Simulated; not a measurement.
# Sb2As2C: what a guessed cell relaxes into

The task: take a trial cell of Sb2As2C to zero force and stress.

Method: DFT PBE, scalar-relativistic, plane waves, PAW.

1 further run of the same task is left out (it didn't finish).

## Step 1: The structure to begin with

Symmetry: I4/mmm, No. 139, tetragonal system. The conventional cell has a = 3.718 Å, b = 3.718 Å, c = 15.759 Å, α = 90.00°, β = 90.00°, γ = 90.00°. Sb (site symmetry -4m2) has 4 As at 2.43 Å and 4 Sb at 2.63 Å as nearest neighbours. Around As (site symmetry 4mm) lie 4 Sb at 2.43 Å. C (site symmetry 4/mmm) has 8 As at 3.54 Å and 4 C at 3.72 Å as nearest neighbours.

As a file:

```cif
data_structure
_symmetry_space_group_name_H-M 'P 1'
_symmetry_Int_Tables_number 1
_cell_length_a 8.3066
_cell_length_b 8.3066
_cell_length_c 8.3066
_cell_angle_alpha 154.139
_cell_angle_beta 154.139
_cell_angle_gamma 36.898
_cell_volume 108.90
loop_
_atom_site_label
_atom_site_type_symbol
_atom_site_fract_x
_atom_site_fract_y
_atom_site_fract_z
_atom_site_occupancy
Sb1 Sb 0.75000 0.25000 0.50000 1
Sb2 Sb 0.25000 0.75000 0.50000 1
As1 As 0.34953 0.34953 0.00000 1
As2 As 0.65047 0.65047 0.00000 1
C1 C 0.00000 0.00000 0.00000 1
```

The cell is invented: species swapped into a database cell of RbFe2As2 (I4/mmm, No. 139), with C on the Rb sites and Sb on the Fe sites. The dimensions are guesses.

## Step 2: The guess as it stands, on a coarse mesh

Contents of input.yaml:

```yaml
crystal:
  lattice:
    - [-1.85877815, 1.85877815, 7.87970826]
    - [1.85877815, -1.85877815, 7.87970826]
    - [1.85877815, 1.85877815, -7.87970826]
  atoms:
    - { symbol: Sb, position: [0.75, 0.25, 0.5] }
    - { symbol: Sb, position: [0.25, 0.75, 0.5] }
    - { symbol: As, position: [0.34952521, 0.34952521, 0.0] }
    - { symbol: As, position: [0.65047479, 0.65047479, 0.0] }
    - { symbol: C, position: [0.0, 0.0, 0.0] }
basis:
  ecutwfc: 420
kpoints:
  mp_grid: { grid: [6, 6, 6] }
hamiltonian:
  xc: pbe
scf:
  occupations: { method: gaussian, width: 0.1 }
  lower_state_search: "off"
output:
  forces: true
  stress: true
  eigenvalues: true
```

Command:

```
dft run input.yaml --threads 1 --pin off --max-ram 2560MiB --backend cpu --events-out ev --progress --plain --runs-dir out
```

Output, shortened:

```text
Warning: RAYON_NUM_THREADS=1 ignored (pool sized by the plan → 1); use --threads N
[...]
Pseudopotentials: kind: paw
Pseudopotential: Sb, paw, valence charge 15, recommended cutoff 420 eV (normal), Sb.paw
Pseudopotential: As, paw, valence charge 15, recommended cutoff 420 eV (normal), As.paw
Pseudopotential: C, paw, valence charge 4, recommended cutoff 420 eV (normal), C.paw
Functional definition: PBE
[...]
Crystal: 5 atoms, lattice volume = 108.899 Å³
Basis set: ecut = 420 eV, 2159 PW (Γ), FFT grids on a1+a3, a2+a3, a3, exchange–correlation on 50×50×120 points (8 copies of the dense FFT grid, shifted against one another)
Bands: 39, of which v1, the nominal top of the filled ones, is band 32 counted from 1 (31 counted from 0)
[...]
SCF converged after 8 iterations
Free energy (F): -22913.473865 eV
[...]
E sigma→0 (E₀):  -22913.466600 eV
Entropy (-TS):   -0.014530 eV (-2.906 meV/atom)
Fermi energy:    10.460848 eV
[...]
--- Forces (eV/Å), atoms counted from 1 ---
  atom   1  Sb     0.00000000    -0.00000000     0.00000000
  atom   2  Sb     0.00000000    -0.00000000     0.00000000
  atom   3  As     0.00000000     0.00000000     9.21816874
  atom   4  As     0.00000000     0.00000000    -9.21816874
  atom   5  C     -0.00000000     0.00000000    -0.00000000
[...]
--- Stress (GPa, compression-positive) ---
       62.844812       0.000000      -0.000000
        0.000000      62.844812       0.000000
        0.000000      -0.000000      31.804449
  P = ⅓ Tr σ = 52.4980 GPa (524.980 kbar)
--- Band table (eV; the first three rows and the last of 30) ---
[...]
```

It took 7.5 s on 1 thread of Intel Xeon at 2.70GHz, shared host; peak memory 0.45 GiB.

From the probe: pressure 52.5 GPa, largest force 9.22 eV/Å, gap on this mesh none (metal). A guess like this is first relaxed loosely on the coarse mesh.

(Continued in part 2 of 3.)
